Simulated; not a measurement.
# TiTl2F6: a trial structure relaxed

Aim: relax TiTl2F6 from this start, structure listed in a database for this formula (P-3m1, No. 164), and see where it ends.

Program: an electronic-structure code. Level of theory: DFT r2SCAN, scalar-relativistic, plane waves, PAW. These are calculated values, not measurements.

## Step 1: The system as given

It takes space group P-3m1 (No. 164, trigonal). The conventional cell has a = 5.919 Å, b = 5.919 Å, c = 4.764 Å, α = 90.00°, β = 90.00°, γ = 120.00°. Around Ti (site symmetry -3m) lie 6 F at 1.88 Å. Tl (site symmetry 3m) has 12 F at 2.90 to 3.15 Å in its first shell of neighbours. F (site symmetry m) has 1 Ti at 1.88 Å in its first shell of neighbours.

As a file:

```
CELL_PARAMETERS angstrom
5.91908 0.00000 0.00000
-2.95954 5.12607 0.00000
0.00000 0.00000 4.76419
ATOMIC_POSITIONS crystal
Ti 0.00000 0.00000 0.00000
Tl 0.66667 0.33333 0.31259
Tl 0.33333 0.66667 0.68741
F 0.84779 0.15221 0.77892
F 0.84779 0.69558 0.77892
F 0.30442 0.15221 0.77892
F 0.15221 0.84779 0.22108
F 0.15221 0.30442 0.22108
F 0.69558 0.84779 0.22108
```

## Step 2: Probe: one point at the start

The input, input.yaml:

```yaml
crystal:
  lattice:
    - [5.9190802584, 0.0, 0.0]
    - [-2.9595401292, 5.1260738708, 0.0]
    - [0.0, 0.0, 4.76418862]
  atoms:
    - { symbol: Ti, position: [0.0, 0.0, 0.0], spin: 1.0 }
    - { symbol: Tl, position: [0.66666667, 0.33333333, 0.31259257] }
    - { symbol: Tl, position: [0.33333333, 0.66666667, 0.68740743] }
    - { symbol: F, position: [0.84778871, 0.15221129, 0.77892189] }
    - { symbol: F, position: [0.84778871, 0.69557742, 0.77892189] }
    - { symbol: F, position: [0.30442258, 0.15221129, 0.77892189] }
    - { symbol: F, position: [0.15221129, 0.84778871, 0.22107811] }
    - { symbol: F, position: [0.15221129, 0.30442258, 0.22107811] }
    - { symbol: F, position: [0.69557742, 0.84778871, 0.22107811] }
basis:
  ecutwfc: 500
kpoints:
  mp_grid: { grid: [6, 6, 4] }
hamiltonian:
  xc: r2scan
scf:
  occupations: { method: gaussian, width: 0.1 }
  lower_state_search: "off"
output:
  forces: true
  stress: true
  eigenvalues: true
  populations: true
magnetization:
  spin_polarized: true
```

Launch:

```console
> dft run input.yaml --threads 1 --pin off --max-ram 2560MiB --backend cpu --events-out ev --progress --plain --runs-dir out
```

Output, shortened:

```text
[...]
this state was not tested for a lower state beside it, because the mixer in use, unlike msr1, does not test its closes by its own steps (another_mixer; see scf.mixing.algorithm and scf.lower_state_search)
SCF converged after 18 iterations
Magnetization: 0.0000 μB (40.0000 up, 40.0000 down)
Absolute magnetization: 0.0000 μB (∫|ρ↑−ρ↓|, with the PAW one-centre terms)
Spin contamination: 0.0000 ħ² per cell (⟨S²⟩ above its minimum at these occupations)
[...]
Free energy (F): -30289.685477 eV
[...]
E sigma→0 (E₀):  -30289.685477 eV
Fermi energy:    5.408339 eV
[...]
--- Forces (eV/Å), atoms counted from 1 ---
  atom   1  Ti     0.00000000     0.00000000     0.00000000
[...]
  atom   7  F     -0.10849280     0.06263835    -0.07362224
  atom   8  F      0.00000000    -0.12527670    -0.07362224
[...]
--- Stress (GPa, compression-positive) ---
       -0.433141       0.000000       0.000000
       -0.000000      -0.433141       0.000000
        0.000000       0.000000      -0.295175
  P = ⅓ Tr σ = -0.3872 GPa (-3.872 kbar)
--- Band table (eV; the first three rows and the last of 48) ---
[...]
--- Löwdin populations: 9 sites ---
  site symbol       q [e]    m [muB]
     0     Ti     10.3117     0.0000
     1     Tl     12.4074    -0.0000
     2     Tl     12.4074    -0.0000
     3      F      7.4519    -0.0000
     4      F      7.4519    -0.0000
     5      F      7.4519    -0.0000
     6      F      7.4519    -0.0000
     7      F      7.4519    -0.0000
     8      F      7.4519    -0.0000
  spilling = 0.002029 (of n_electrons = 80.000000)
```

It took 1.9 min on 1 thread of Arm Neoverse V1, shared host; peak memory 0.91 GiB.

Per atom:

```
atom  Löwdin electrons
 Ti1             10.31
 Tl2             12.41
 Tl3             12.41
  F4              7.45
  F5              7.45
  F6              7.45
  F7              7.45
  F8              7.45
  F9              7.45
```

The Löwdin counts miss 0.16 of the 80 electrons, which the atomic orbitals do not span, so they are no charges.

Read-out: pressure -0.4 GPa, largest force 0.15 eV/Å, gap on this mesh 4.01 eV. By this gap the next run takes a mesh of 6×6×6 and a smearing of 0.02 eV.

(Part 1 of 3 ends here.)
